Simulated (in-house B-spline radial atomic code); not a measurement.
**Br²⁸⁺: ionisation energy by several methods**

Wanted: one ionisation energy, Br²⁸⁺ to configuration [He] 2s2 2p2, up the ladder of functionals.

Program: in-house B-spline radial atomic code version 1. Level of theory: non-relativistic, several functionals, spin-polarised; spherical all-electron atom at the radial basis limit. These are calculated values, not measurements, unless marked.

### Step 1. Starting point

```
element       : bromine (Z = 35)
charge        : +28
electrons     : 7
configuration : [He] 2s2 2p3
nucleus       : point
```

Outer shells as boxes (Hund's rule):

[He] 2s2 2p3
```
[He] core
2s [↑↓]
2p [↑ ][↑ ][↑ ]
```

Where spins are not typed, each open shell is filled with up spins first.

### Step 2. r2SCAN

Settings, as recorded:

```ini
Z = 35
electrons = 7.0
configuration = [He] 2s2 2p3
hamiltonian = nr
method = r2scan
spin_polarised = True
```

The program writes no log. Results of the run, from its result record (rounded, main fields):

```text
status: converged
scf [iteration, energy, orbital gradient]:
  - [1, -1843.39746871, 0.124]
  - [2, -1843.39928074, 0.00147]
  - [3, -1843.399281, 0.000745]
  - [4, -1843.39928107, 0.000379]
  - [5, -1843.3992811, 6.45e-06]
  - [6, -1843.3992811, 1.64e-07]
energy [hartree]: {"total": -1843.3992811, "kinetic": 1843.17198429, "nuclear": -3828.73651601, "coulomb": 184.935111035, "xc": -42.769860411}
orbitals [hartree, bohr; first row names the columns]:
  - ["name", "occ", "eps", "<r>", "<r^2>", "<1/r>", "r_max", "density_at_nucleus", "spin_orbit_zeta"]
  - ["1s up", 1.0, -547.95023, 0.043598, 0.0025436, 34.542, 0.02884, 13292.0, "-"]
  - ["1s down", 1.0, -546.82027, 0.04349, 0.0025299, 34.604, 0.028812, 13337.0, "-"]
  - ["2s up", 1.0, -118.78714, 0.18357, 0.039405, 8.1099, 0.15794, 1462.9, "-"]
  - ["2s down", 1.0, -117.00352, 0.18496, 0.039998, 8.0172, 0.15877, 1422.8, "-"]
  - ["2p up", 3.0, -114.51681, 0.15664, 0.029618, 8.0398, 0.12391, "-", 1.2733]
sum_r [bohr^k]: {"-1": 109.3925, "1": 0.9255443, "2": 0.1733303}
density_at_nucleus [bohr^-3]: 29514.71
spin_density_at_nucleus [bohr^-3]: -5.1086
mass_velocity [hartree]: -113.3512
darwin [hartree]: 86.40864
ionisation_energy [hartree]: 117.074057
```

Run time: 0.07 s. Hardware: 1 thread, shared host.

The run also solves the next ion with the same method; the record keeps the difference, ionisation_energy. Meta-GGA runs start from a PBE run whose iterations are not counted.

### Step 3. PBEsol

Settings, as recorded:

```ini
Z = 35
electrons = 7.0
configuration = [He] 2s2 2p3
hamiltonian = nr
method = pbesol
spin_polarised = True
```

From the record:

```text
status: converged
scf [iteration, energy, orbital gradient]:
  - [1, -1835.87054723, 3.1]
  - [2, -1841.70563538, 0.139]
  - [3, -1841.72135927, 0.0655]
  - [4, -1841.7248289, 0.0308]
  - [5, -1841.7258053, 0.00184]
  - [6, -1841.72580907, 9.94e-06]
  - [7, -1841.72580907, 7.83e-08]
energy [hartree]: {"total": -1841.72580907, "kinetic": 1841.45704454, "nuclear": -3826.96449665, "coulomb": 184.853359295, "xc": -41.0717162565}
orbitals [hartree, bohr; first row names the columns]:
  - ["name", "occ", "eps", "<r>"]
  - ["1s up", 1.0, -546.33308, 0.043609]
  - ["1s down", 1.0, -545.48433, 0.043541]
  - ["2s up", 1.0, -118.23543, 0.18388]
  - ["2s down", 1.0, -116.82409, 0.18488]
  - ["2p up", 3.0, -114.13637, 0.15671]
sum_r [bohr^k]: {"-1": 109.3418, "1": 0.9260408, "2": 0.173567}
ionisation_energy [hartree]: 116.759422
```

Run time: 0.04 s. Hardware: 1 thread, shared host.

### Step 4. Hartree-Fock

Settings, as recorded:

```ini
Z = 35
electrons = 7.0
configuration = [He] 2s2 2p3
hamiltonian = nr
method = hf
spin_polarised = True
```

From the record:

```text
status: converged
scf [iteration, energy, orbital gradient]:
  - [1, -1837.31327549, 3.22]
  - [2, -1843.25585988, 0.0828]
  - [3, -1843.25701878, 0.0423]
  - [4, -1843.25731281, 0.0217]
  - [5, -1843.25741351, 0.000623]
  - [6, -1843.25741364, 3.56e-05]
  - [7, -1843.25741364, 1.47e-07]
energy [hartree]: {"total": -1843.25741364, "kinetic": 1843.25741401, "nuclear": -3828.82881904, "coulomb": 184.948789444, "exact_exchange": -42.6347980572}
orbitals [hartree, bohr; first row names the columns]:
  - ["name", "occ", "eps", "<r>"]
  - ["1s up", 1.0, -555.78114, 0.043576]
  - ["1s down", 1.0, -554.29824, 0.043436]
  - ["2s up", 1.0, -121.57472, 0.1833]
  - ["2s down", 1.0, -118.61197, 0.18501]
  - ["2p up", 3.0, -116.89245, 0.15669]
sum_r [bohr^k]: {"-1": 109.3951, "1": 0.9253995, "2": 0.1732479}
ionisation_energy [hartree]: 116.836828
```

It took 0.06 s on 1 thread, shared host.

### Step 5. LDA (VWN5)

Settings, as recorded:

```ini
Z = 35
electrons = 7.0
configuration = [He] 2s2 2p3
hamiltonian = nr
method = lda,vwn
spin_polarised = True
```

From the record:

```text
status: converged
scf [iteration, energy, orbital gradient]:
  - [1, -1834.17324453, 3.06]
  - [2, -1839.93399906, 0.154]
  - [3, -1839.9503792, 0.0721]
  - [4, -1839.95398167, 0.0338]
  - [5, -1839.95499126, 0.00212]
  - [6, -1839.95499533, 9.45e-06]
  - [7, -1839.95499533, 5.51e-08]
energy [hartree]: {"total": -1839.95499533, "kinetic": 1839.36899566, "nuclear": -3824.82091626, "coulomb": 184.777659059, "xc": -39.2807337918}
orbitals [hartree, bohr; first row names the columns]:
  - ["name", "occ", "eps", "<r>"]
  - ["1s up", 1.0, -545.89179, 0.04364]
  - ["1s down", 1.0, -544.96808, 0.043578]
  - ["2s up", 1.0, -118.14633, 0.18401]
  - ["2s down", 1.0, -116.76005, 0.18497]
  - ["2p up", 3.0, -114.10311, 0.15673]
sum_r [bohr^k]: {"-1": 109.2806, "1": 0.9263985, "2": 0.1737026}
ionisation_energy [hartree]: 116.728359
```

It took 0.03 s on 1 thread, shared host.

### Step 6. TPSS

Settings, as recorded:

```ini
Z = 35
electrons = 7.0
configuration = [He] 2s2 2p3
hamiltonian = nr
method = tpss,tpss
spin_polarised = True
```

From the record:

```text
status: converged
scf [iteration, energy, orbital gradient]:
  - [1, -1843.50285289, 0.0867]
  - [2, -1843.50399373, 0.000582]
  - [3, -1843.50399377, 0.000293]
  - [4, -1843.50399378, 0.000147]
  - [5, -1843.50399378, 1.44e-06]
  - [6, -1843.50399378, 7.89e-08]
energy [hartree]: {"total": -1843.50399378, "kinetic": 1843.27914555, "nuclear": -3828.83076656, "coulomb": 184.918099677, "xc": -42.8704724468}
orbitals [hartree, bohr; first row names the columns]:
  - ["name", "occ", "eps", "<r>"]
  - ["1s up", 1.0, -547.42486, 0.043566]
  - ["1s down", 1.0, -546.53286, 0.043492]
  - ["2s up", 1.0, -118.47429, 0.18369]
  - ["2s down", 1.0, -116.9866, 0.18482]
  - ["2p up", 3.0, -114.24078, 0.15673]
sum_r [bohr^k]: {"-1": 109.3952, "1": 0.9257496, "2": 0.173448}
ionisation_energy [hartree]: 116.856223
```

Wall time 0.19 s (1 thread, shared host).

### Step 7. All methods side by side

| method | rung | total energy (hartree) | ΔSCF (eV) | −ε highest (eV) | ΔSCF less tabulated (eV) |
| --- | --- | --- | --- | --- | --- |
| LDA (VWN5) | LDA | -1839.9550 | 3176.34 | 3104.90 (2p up) | +7.34 |
| PBEsol | GGA | -1841.7258 | 3177.19 | 3105.81 (2p up) | +8.19 |
| r2SCAN | meta-GGA | -1843.3993 | 3185.75 | 3116.16 (2p up) | +16.75 |
| TPSS | meta-GGA | -1843.5040 | 3179.82 | 3108.65 (2p up) | +10.82 |
| Hartree-Fock | Hartree-Fock | -1843.2574 | 3179.29 | 3180.81 (2p up) | +10.29 |

**Reading.** The tabulated ionisation energy is 3169 ± 24 eV (semi-empirical; NIST Atomic Spectra Database). LDA (VWN5) comes nearest (+7.34 eV) and r2SCAN is farthest (+16.75 eV, 0.53 %). Mean absolute error by rung (exchange-only levels left out): LDA 7.34 eV, GGA 8.19 eV, meta-GGA 13.78 eV, Hartree-Fock 10.29 eV. The table's own uncertainty is as large as these misses, so the order means little. These runs lack relativity altogether, which can outweigh the gaps between the methods, so the nearest may be so by luck. These runs leave out relativity, which matters at this nuclear charge. Open shells are averaged (over orientations, and over spins where the run is restricted), while tables refer to the lowest levels.

Members of this set that are not shown: 2 used exact exchange with fractional occupations of an open shell, which is unsound here.

Cost against accuracy (CPU time on one thread of a shared host; * marks runs that also wrote radial tables):

| method | CPU time | miss (eV) |
| --- | --- | --- |
| LDA (VWN5) | 0.03 s | +7.34 |
| PBEsol | 0.04 s | +8.19 |
| Hartree-Fock | 0.06 s | +10.29 |
| r2SCAN | 0.07 s | +16.75 |
| TPSS | 0.19 s | +10.82 |
